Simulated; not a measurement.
# TiAu (Pmma): electronic structure

Aim: bands, density of states, charges and moments of TiAu (Pmma) at its relaxed cell.

Computed with an electronic-structure code (DFT LDA, scalar-relativistic, plane waves, PAW, unless a step's input says otherwise).

4 further runs of the same task are left out: 2 that didn't finish, 2 set aside as unsound or not needed.

**Experimental background.**

“Novel Itinerant Antiferromagnet TiAu”, 2014, arxiv:1409.0811 reports, for a bulk crystal of TiAu: lattice constant a 4.6323 Å at 300 K; lattice constant c 4.897 Å at 5 K.

The runs below are set against these values where they give the same quantity.

**1. The structure to begin with**

Symmetry: Pmma, No. 51, orthorhombic system. Conventional cell: a = 4.571 Å, b = 2.816 Å, c = 4.898 Å, α = 90.00°, β = 90.00°, γ = 90.00°. Around Ti (site symmetry mm2) lie 8 Au at 2.77 to 2.84 Å and 4 Ti at 2.82 to 2.91 Å. Au (site symmetry mm2) has 8 Ti at 2.77 to 2.84 Å and 4 Au at 2.82 to 2.88 Å as nearest neighbours.

As a file:

```
CELL_PARAMETERS angstrom
-4.57099 0.00000 0.00000
0.00000 0.00000 -4.89761
0.00000 -5.63148 0.00000
ATOMIC_POSITIONS crystal
Ti 0.75000 0.18315 0.00000
Ti 0.25000 0.81685 0.00000
Au 0.75000 0.67838 0.75000
Au 0.25000 0.32162 0.75000
Ti 0.75000 0.18315 0.50000
Ti 0.25000 0.81685 0.50000
Au 0.75000 0.67838 0.25000
Au 0.25000 0.32162 0.25000
```

The moments start at Ti 0.33, -0.33 μB.

**2. The electronic structure**

input.yaml

```yaml
crystal:
  lattice:
    - [-4.570988356, 0.0, 0.0]
    - [0.0, 0.0, -4.8976113902]
    - [0.0, -5.6314758747, 0.0]
  atoms:
    - { symbol: Ti, position: [-0.25, -0.816847941, 0.0], spin: 0.33 }
    - { symbol: Ti, position: [-0.75, -0.183152059, 0.0], spin: 0.33 }
    - { symbol: Au, position: [-0.25, -0.3216158519, -0.2499997966] }
    - { symbol: Au, position: [-0.75, -0.6783841481, -0.2499997966] }
    - { symbol: Ti, position: [-0.25, -0.8168472323, 0.5], spin: -0.33 }
    - { symbol: Ti, position: [-0.75, -0.1831527677, 0.5], spin: -0.33 }
    - { symbol: Au, position: [-0.25, -0.3216158519, 0.2499997966] }
    - { symbol: Au, position: [-0.75, -0.6783841481, 0.2499997966] }
basis:
  ecutwfc: 420
  ecutrho_ratio: 4
kpoints:
  mp_grid: { grid: [10, 8, 8] }
  band_path:
    path:
      - [[0.0, 0.0, 0.0], [-0.5, 0.0, 0.0], [-0.5, 0.0, -1.0], [0.0, 0.0, -1.0], [0.0, 0.0, 0.0], [0.0, -0.5, 0.0], [-0.5, -0.5, 0.0], [-0.5, -0.5, -1.0], [0.0, -0.5, -1.0], [0.0, -0.5, 0.0]]
      - [[-0.5, 0.0, 0.0], [-0.5, -0.5, 0.0]]
      - [[0.0, 0.0, -1.0], [0.0, -0.5, -1.0]]
      - [[-0.5, 0.0, -1.0], [-0.5, -0.5, -1.0]]
    npoints: 14
hamiltonian:
  xc: lda
scf:
  occupations: { method: gaussian, width: 0.05 }
  lower_state_search: "off"
  n_extra_bands: 41
output:
  forces: true
  stress: true
  eigenvalues: true
  populations: true
  dos: { projected: true, de: 0.02, nscf_kmesh: { grid: [15, 12, 12] } }
  bader: true
magnetization:
  spin_polarized: true
checkpoint:
  read: start.run
  write: ck
  compress: false
  write_wavefunctions: false
  write_every: 100000
```

It reads its starting density from start.run, saved by an earlier run on this cell.

Run with:

```sh
$ dft run input.yaml --threads 2 --pin off --max-ram 5120MiB --backend cpu --events-out ev --progress --plain --runs-dir out
```

The log of the run:

```text
Warning: checkpoint.read: spin seed differs: saved 1599a99d1d7a…, current 040b7dd212db…; the loaded state replaces the seed-built initial guess (but the starting_ns of a DFT+U solve that opens without the state's occupation matrices), so the run may converge into the producing seed's basin, or, where the symmetry group that follows from this deck's starting moments and starting_ns does not hold the saved magnetisation, lose that magnetisation at its first build. Where atoms have moved since the state was saved, this difference can also decide whether moments are moved with them. A self-consistent run of this deck without the state starts from its starting moments and, under a DFT+U term, its starting_ns
Warning: RAYON_NUM_THREADS=2 ignored (pool sized by the plan → 2); use --threads N
scf.n_extra_bands = 41 over 62 filled bands (N_el = 124.0): the run solves 103 bands
Engine: dft, aarch64-unknown-linux-gnu
Pseudopotentials: kind: paw
Pseudopotential: Ti, paw, valence charge 12, recommended cutoff 420 eV (normal), Ti.paw
Pseudopotential: Au, paw, valence charge 19, recommended cutoff 420 eV (normal), Au.paw
Functional definition: SPW92
  exchange = slater_x
  correlation = pw_c
Crystal: 8 atoms, lattice volume = 126.071 Å³
Basis set: ecut = 420 eV, 2477 PW (Γ)
Bands: 103, of which v1, the nominal top of the filled ones, is band 62 counted from 1 (61 counted from 0)
Symmetry: 8 space group operations
Space group: Pmma (ITA 51), of the structure as read, at distance tolerance 5.0e-5 Å
Magnetic group: BNS 51.299 (UNI 397), of the structure as read, at distance tolerance 5.0e-5 Å
k-points: 150 of 640
Non-local potential: Ti, projectors of the file, l = 0: 3, l = 1: 2, l = 2: 3, l = 3: 1
Non-local potential: Au, projectors of the file, l = 0: 3, l = 1: 2, l = 2: 2, l = 3: 1
PAW form: soft (Blöchl's): semilocal exchange-correlation on the pseudo side does not see the compensation charge
PAW frozen core: Ti, regenerated for the run's functional, and the local potential with it (the file was generated under x = pbe(κ = 0.804, μ = 0.2195149727645171), c = pbe(β = 0.06672455060314922))
PAW frozen core: Au, regenerated for the run's functional, and the local potential with it (the file was generated under x = pbe(κ = 0.804, μ = 0.2195149727645171), c = pbe(β = 0.06672455060314922))
PAW one-centre angular grid: Ti, 590 points (default); XC on 64 Gauss nodes
PAW one-centre angular grid: Au, 590 points (default); XC on 64 Gauss nodes
Initial density: read from a saved state, or passed on in memory by an earlier SCF of this step, an earlier step, the calling program or the single point that the run made first
Stability of the state it starts from, as read at its close in the collinear treatment: not read negative (Ritz values of 1 − χ₀K, real part plus size of imaginary part, from 1.0 to 1.1, by its mixing steps under the symmetry group of the SCF that read it); its run was given moments
Starting moments: Σ|m| = 1.32 μB on 4 of 8 sites; this step starts from the density that it was given
Initial wavefunctions: pseudopotential atomic-orbital guess
Functional: x = slater, c = lda
the translation (0, 0, 0.5) carries every atom to within crystal.symmetry.tolerance of an atom of its element with the starting moment reversed, but both spin channels are solved: the run starts from a saved state that isn't shown to keep it, or this solve from the single point that its walk made first
iter 1 solved again at ethr=2.19e-9 eV; its pass at ethr=3.10e-3 eV (dr2=2.71e-6 eV) is discarded
SCF iter   1: F=—  HF=-61264.721798 eV  |F-HF|=—  |Δ(HF+E_count)|=         —  Δρ=1.20e-7 (↑8.15e-8 ↓1.20e-7)  dr2=7.97e-11  dr2_m=3.59e-12  M=0.000 μB ∫|m|=1.520 μB  β_m=0.30  ethr=2.19e-9  ⟨swp⟩=6.1  Hψ=221719  notcnv=0  defer=20
preconditioner: auto → Kerker (q_TF=auto, 2.721 Å⁻¹)  [metal: Δε(μ)=0.002 eV  Ē_g=12.321 eV  σ=0.050 eV  W_gap=0.02  n_scr=38 (ndim 8)  ℏωp=25.6 eV  f_vac=0.000  D(μ)=7.05/eV (n_scr^D=72)]
spin=Collinear: Kerker preconditioning applied to the charge; magnetization (m = ρ↑ − ρ↓) channel mixes plain (no charge-response kernel on spin).
SCF iter   2: F=-61264.721795 eV  HF=-61264.721795 eV  |F-HF|=0.00e0  |Δ(HF+E_count)|=   2.97e-6  Δρ=9.17e-8 (↑9.17e-8 ↓6.80e-8)  dr2=4.57e-11  dr2_m=2.81e-12  M=0.000 μB ∫|m|=1.520 μB  ethr=1.00e-12  ⟨swp⟩=8.7  Hψ=111598  notcnv=0
SCF 1 converged in 2 iterations: F = -61264.721795 eV  dr2 = 4.57e-11
NSCF: frozen V_eff on 172 k-points
the translation (0, 0, 0.5) carries every atom to within crystal.symmetry.tolerance of an atom of its element with the starting moment reversed, but both spin channels are solved: the SCF whose density it solves on was not solved under it
NSCF: frozen V_eff on 392 k-points
the translation (0, 0, 0.5) carries every atom to within crystal.symmetry.tolerance of an atom of its element with the starting moment reversed, but both spin channels are solved: the SCF whose density it solves on was not solved under it
SCF converged after 2 iterations
Magnetization: 0.0000 μB (62.0000 up, 62.0000 down)
Absolute magnetization: 1.5232 μB (∫|ρ↑−ρ↓|, with the PAW one-centre terms)
Spin contamination: 0.4999 ħ² per cell (⟨S²⟩ above its minimum at these occupations)
Per-site moments (μB) at R_I (Å): [(0.3041990631022407, 1.1420702846431279), (0.3041990631022408, 1.1420702846431279), (6.102505847971695e-8, 1.1420702846431279), (6.10250581455055e-8, 1.1420702846431279), (-0.30419672067042786, 1.1420704144848046), (-0.30419672067042786, 1.1420704144848046), (6.102505847265244e-8, 1.1420702846431279), (6.102505813946644e-8, 1.1420702846431279)]
Free energy (F): -61264.721795 eV
Harris-Foulkes:  -61264.721795 eV  (|F-HF|=0.00e0)
Internal energy: -61264.712985 eV  (E = F + TS)
E sigma→0 (E₀):  -61264.717390 eV
Entropy (-TS):   -0.008809 eV (-1.101 meV/atom)
Fermi energy:    18.883945 eV
--- Per-component energies (eV) ---
  E_band       = -1412.517102
  E_kinetic    = 3516.590228
  E_local      = -10106.369412  (includes V_loc(G=0)·N_el)
  E_nonlocal   = 358.797539
  E_hartree    = 4281.427356
  E_xc         = -1303.729566
  E_vxc        = -1600.034009  (∫ρ·V_xc dr)
  E_paw        = -41681.946360  (= ΣΔE_a)
  E_vpaw       = -2144.361687  (= ΣTr[D̂ρ^β])
  E_aug_tail   = 0.005572  (compensation charges beyond the density's cutoff)
  E_ewald      = -16332.883013
  E_core_change = 3.394672  (= ΣΔE_core)
  E_smearing   = -0.008809  (= −TS)
  E_closure    = -0.000000  (closes the sum)
  Σ components = -61264.721795   (vs F -61264.721795, Δ=0.00e0)
--- Forces (eV/Å), atoms counted from 1 ---
  atom   1  Ti     0.00000000     0.00000000    -0.00020054
  atom   2  Ti     0.00000000    -0.00000000     0.00020054
  atom   3  Au     0.00000000     0.00001575     0.00057810
  atom   4  Au     0.00000000     0.00001575    -0.00057810
  atom   5  Ti     0.00000000     0.00000000    -0.00017282
  atom   6  Ti     0.00000000    -0.00000000     0.00017282
  atom   7  Au     0.00000000    -0.00001575     0.00057810
  atom   8  Au     0.00000000    -0.00001575    -0.00057810
  max |Σ_I F_I| component: 8.33e-17 eV/Å
--- Stress (GPa, compression-positive) ---
       -0.003313       0.000000       0.000000
        0.000000      -0.006523       0.000000
        0.000000       0.000000      -0.019543
  P = ⅓ Tr σ = -0.0098 GPa (-0.098 kbar)
--- Band table (eV; the first three rows and the last of 300) ---
  k-point 0 ↑: bands = ["-87.8101", "-87.8060", "-87.8044", "-87.8003", "-39.1657", "-39.1506", "-39.1479", "-39.1358", "-39.1185", "-39.1039", "-39.0801", "-39.0780", "-39.0658", "-39.0648", "-39.0060", "-38.9965", "-37.6791", "-37.6365", "-37.3954", "-37.3550", "-14.3988", "-14.3848", "-14.3381", "-14.2821", "-14.2560", "-14.1773", "-14.0766", "-14.0708", "-13.9510", "-13.8530", "-13.7973", "-13.7640", "9.5729", "11.6295", "11.8695", "12.1957", "12.2264", "12.2662", "12.4027", "12.4276", "12.9072", "12.9585", "13.1184", "13.4904", "14.0419", "14.1948", "14.3251", "14.3786", "14.7489", "14.7789", "14.8127", "14.9738", "15.4303", "15.6460", "15.9181", "16.9615", "17.3772", "17.3902", "17.7358", "18.3289", "18.4460", "18.4666", "18.6730", "18.6881", "18.7855", "19.1110", "19.7334", "20.5633", "20.7722", "21.1345", "21.1800", "21.4469", "21.4626", "21.5901", "21.8507", "22.0249", "22.9962", "23.1464", "23.2409", "24.3981", "25.8116", "26.4151", "26.8469", "26.9386", "27.1039", "27.3928", "27.6345", "28.4074", "28.8113", "29.8309", "30.4506", "31.6923", "32.3888", "32.5161", "32.5817", "32.7689", "32.8732", "33.4881", "33.6955", "34.1928", "34.2029", "34.6781", "35.5821"]
  k-point 1 ↑: bands = ["-87.8099", "-87.8058", "-87.8046", "-87.8005", "-39.1597", "-39.1500", "-39.1422", "-39.1364", "-39.1180", "-39.1044", "-39.0796", "-39.0775", "-39.0664", "-39.0653", "-39.0122", "-39.0023", "-37.6784", "-37.6361", "-37.3960", "-37.3555", "-14.3984", "-14.3844", "-14.3208", "-14.2658", "-14.2556", "-14.1771", "-14.0770", "-14.0712", "-13.9513", "-13.8533", "-13.8158", "-13.7814", "9.6754", "11.7493", "11.9387", "12.2313", "12.2659", "12.2827", "12.3042", "12.4833", "12.9020", "12.9297", "13.1631", "13.5365", "14.0474", "14.1036", "14.2703", "14.3116", "14.7249", "14.7345", "14.7808", "14.9227", "15.0704", "15.7019", "15.7807", "16.9994", "17.3908", "17.3990", "17.4335", "18.2534", "18.5268", "18.6775", "18.7546", "18.7834", "18.9802", "19.1114", "19.7732", "20.5691", "20.7847", "21.1435", "21.2666", "21.3283", "21.4312", "21.5422", "21.8665", "21.9459", "22.9653", "23.2087", "23.3259", "24.5045", "25.5797", "26.2925", "26.6466", "26.7759", "27.0229", "27.4424", "28.0571", "29.1584", "29.2722", "29.3630", "30.6864", "31.7301", "31.9581", "31.9649", "32.2273", "32.4017", "33.0154", "33.5164", "34.1204", "34.4316", "34.8153", "35.3339", "35.6963"]
  k-point 2 ↑: bands = ["-87.8093", "-87.8052", "-87.8052", "-87.8011", "-39.1484", "-39.1426", "-39.1380", "-39.1259", "-39.1164", "-39.1060", "-39.0780", "-39.0761", "-39.0679", "-39.0667", "-39.0297", "-39.0189", "-37.6768", "-37.6350", "-37.3975", "-37.3567", "-14.3976", "-14.3836", "-14.2726", "-14.2551", "-14.2202", "-14.1765", "-14.0779", "-14.0720", "-13.9520", "-13.8667", "-13.8539", "-13.8293", "9.9728", "12.0158", "12.0857", "12.1438", "12.3255", "12.3463", "12.3673", "12.6427", "12.8485", "12.9058", "13.2867", "13.6706", "13.8614", "13.9543", "14.1104", "14.2168", "14.3885", "14.5094", "14.6390", "14.7859", "14.8376", "15.3126", "15.8389", "16.8706", "17.1116", "17.4314", "17.5167", "18.0572", "18.6900", "18.7176", "19.0643", "19.1153", "19.2453", "19.2899", "19.8892", "20.5620", "20.8169", "20.8720", "21.0778", "21.3074", "21.4273", "21.4810", "21.8553", "22.2019", "22.9607", "23.3997", "23.4849", "24.6249", "24.8291", "25.6520", "26.1856", "27.5152", "27.5745", "27.6211", "27.9260", "29.3538", "30.2287", "30.4020", "30.8571", "31.1800", "31.1951", "31.4581", "31.8233", "32.2997", "33.4554", "33.5116", "33.8502", "34.7701", "35.7408", "35.7752", "36.0073"]
  k-point 149 ↓: bands = ["-87.8052", "-87.8052", "-87.8052", "-87.8052", "-39.1373", "-39.1373", "-39.1365", "-39.1365", "-39.0780", "-39.0780", "-39.0779", "-39.0779", "-39.0668", "-39.0668", "-39.0667", "-39.0667", "-37.6507", "-37.6507", "-37.3762", "-37.3762", "-14.4127", "-14.4127", "-14.1968", "-14.1968", "-14.1420", "-14.1420", "-14.1015", "-14.1015", "-13.9490", "-13.9490", "-13.8836", "-13.8836", "12.2271", "12.2271", "12.2297", "12.2297", "12.6560", "12.6560", "12.6958", "12.6958", "13.4762", "13.4762", "13.4925", "13.4925", "13.5039", "13.5039", "13.5056", "13.5056", "13.9752", "13.9752", "13.9901", "13.9901", "15.4903", "15.4903", "15.4946", "15.4946", "17.0574", "17.0574", "17.1037", "17.1037", "19.1686", "19.1686", "19.4499", "19.4499", "20.1610", "20.1610", "20.2333", "20.2333", "20.4486", "20.4486", "20.4536", "20.4536", "20.9459", "20.9459", "21.0602", "21.0602", "21.4984", "21.4984", "21.7445", "21.7445", "28.5617", "28.5617", "28.5695", "28.5695", "30.8947", "30.8947", "30.9758", "30.9758", "31.6719", "31.6719", "31.7225", "31.7225", "32.2408", "32.2408", "32.3245", "32.3245", "33.0375", "33.0375", "33.0866", "33.0866", "33.8584", "33.8584", "33.9721"]
--- Löwdin populations: 8 sites ---
  site symbol       q [e]    m [muB]
     0     Ti     11.9473     0.3846
     1     Ti     11.9473     0.3846
     2     Au     18.6509     0.0000
     3     Au     18.6509     0.0000
     4     Ti     11.9473    -0.3846
     5     Ti     11.9473    -0.3846
     6     Au     18.6509     0.0000
     7     Au     18.6509     0.0000
  spilling = 0.012960 (of n_electrons = 124.000000)
--- Bader charges: 8 sites ---
  site symbol  charge [e]  shift [e]    m [muB]
     0     Ti      1.1751     0.0036     0.3352
     1     Ti      1.1751     0.0036     0.3352
     2     Au     -1.1751     0.0036     0.0000
     3     Au     -1.1751     0.0036     0.0000
     4     Ti      1.1751     0.0036    -0.3352
     5     Ti      1.1751     0.0036    -0.3352
     6     Au     -1.1751     0.0036     0.0000
     7     Au     -1.1751     0.0036     0.0000
  estimated error of the sums over rays = 4.5e-4 e
```

Run time: 14 min. Hardware: 2 threads of Arm Neoverse N1, shared host; peak memory 3.3 GiB.

In short: volume 15.759 Å³/atom, pressure -0.01 GPa, no gap, moments in the atoms' spheres Ti 0.30, -0.30 μB.

Band energies at the corners of the path (eV from the Fermi level), the three nearest on each side:

```tsv
point	filled	empty
Γ ↑	-0.21 -0.20 -0.10	0.23 0.85 1.68
X ↑	-0.79 -0.79 -0.79	0.01 0.01 0.33
S ↑	-0.79 -0.79 -0.79	0.01 0.01 0.33
Y ↑	-0.21 -0.20 -0.10	0.23 0.85 1.68
Z ↑	-0.46 -0.45 -0.29	0.29 0.30 0.75
U ↑	-1.11 -0.78 -0.78	0.00 0.00 0.11
R ↑	-1.11 -0.78 -0.78	0.00 0.00 0.11
T ↑	-0.46 -0.45 -0.29	0.29 0.30 0.75
Γ ↓	-0.21 -0.20 -0.10	0.23 0.85 1.68
X ↓	-0.79 -0.79 -0.79	0.01 0.01 0.33
S ↓	-0.79 -0.79 -0.79	0.01 0.01 0.33
Y ↓	-0.21 -0.20 -0.10	0.23 0.85 1.68
Z ↓	-0.46 -0.45 -0.29	0.29 0.30 0.75
U ↓	-1.11 -0.78 -0.78	0.00 0.00 0.11
R ↓	-1.11 -0.78 -0.78	0.00 0.00 0.11
T ↓	-0.46 -0.45 -0.29	0.29 0.30 0.75
```

Bands that cross the Fermi level on the path (counted from 0), with the number of crossings: 59 ↑: 2, 60 ↑: 12, 61 ↑: 14, 62 ↑: 16, 63 ↑: 12, 64 ↑: 6, 59 ↓: 2, 60 ↓: 12, 61 ↓: 14, 62 ↓: 16, 63 ↓: 12, 64 ↓: 6.

The density of states, summed over windows 1 eV wide (Fermi level at zero):

```tsv
from	to	up	down	Au 5d	Ti 3d	Au 6s
-7	-6	6.19	6.19	9.85	0.88	0.98
-6	-5	6.26	6.26	10.96	0.72	0.32
-5	-4	6.27	6.27	10.95	0.81	0.37
-4	-3	2.83	2.83	3.75	0.70	0.76
-3	-2	0.82	0.82	0.40	0.49	0.32
-2	-1	1.95	1.95	0.50	2.15	0.22
-1	0	4.01	4.01	0.67	6.00	0.20
0	1	4.44	4.44	0.72	7.21	0.19
1	2	4.04	4.04	0.47	7.03	0.12
2	3	5.38	5.38	0.52	9.24	0.22
3	4	1.74	1.74	0.11	1.91	0.36
4	5	1.61	1.61	0.05	1.10	0.53
5	6	1.08	1.08	0.03	0.37	0.43
```

The projection uses the shells of the potentials' files: it has no valence p orbitals on Ti, Au, so such weight is missing from the shares.

Spin moments on the atoms, as numbers (put along z; the direction is arbitrary without spin–orbit coupling):

```tsv
atom	x (μB)	y (μB)	z (μB)
Ti1	0.00	0.00	0.30
Ti2	0.00	0.00	0.30
Ti5	0.00	0.00	-0.30
Ti6	0.00	0.00	-0.30
```

**3. Summary of results**

```
                 quantity                 value
                 pressure             -0.01 GPa
                      gap          none (metal)
states at the Fermi level   7.3 per eV per cell
  spin moments in spheres     Ti 0.30, -0.30 μB
            Bader charges  Ti +1.18; Au -1.18 e
```

What this shows: Only this one magnetic order is considered here. It comes out metallic; the largest share of the states at the Fermi level is Ti 3d (87 % of the projected weight). The Bader partition leaves Ti most positive, at +1.18 e. Measured lattice constant a of TiAu: 4.6323 Å (300 K; “Novel Itinerant Antiferromagnet TiAu”, 2014, arxiv:1409.0811). This calculation gives 4.571 Å (-1.3 %). 2 values of this kind are on record (4.6221 to 4.6323 Å); this one was drawn at random. The calculation is for 0 K without zero-point motion. Against the measured lattice constant c of TiAu, 4.897 Å (5 K; “Novel Itinerant Antiferromagnet TiAu”, 2014, arxiv:1409.0811), the calculated 4.898 Å is off by 0.0 %. 2 values of this kind are on record (4.8855 to 4.897 Å); this one was drawn at random. Spin–orbit coupling is left out, though the cell holds Au; in elements this heavy it can shift levels and gaps by tenths of an eV.
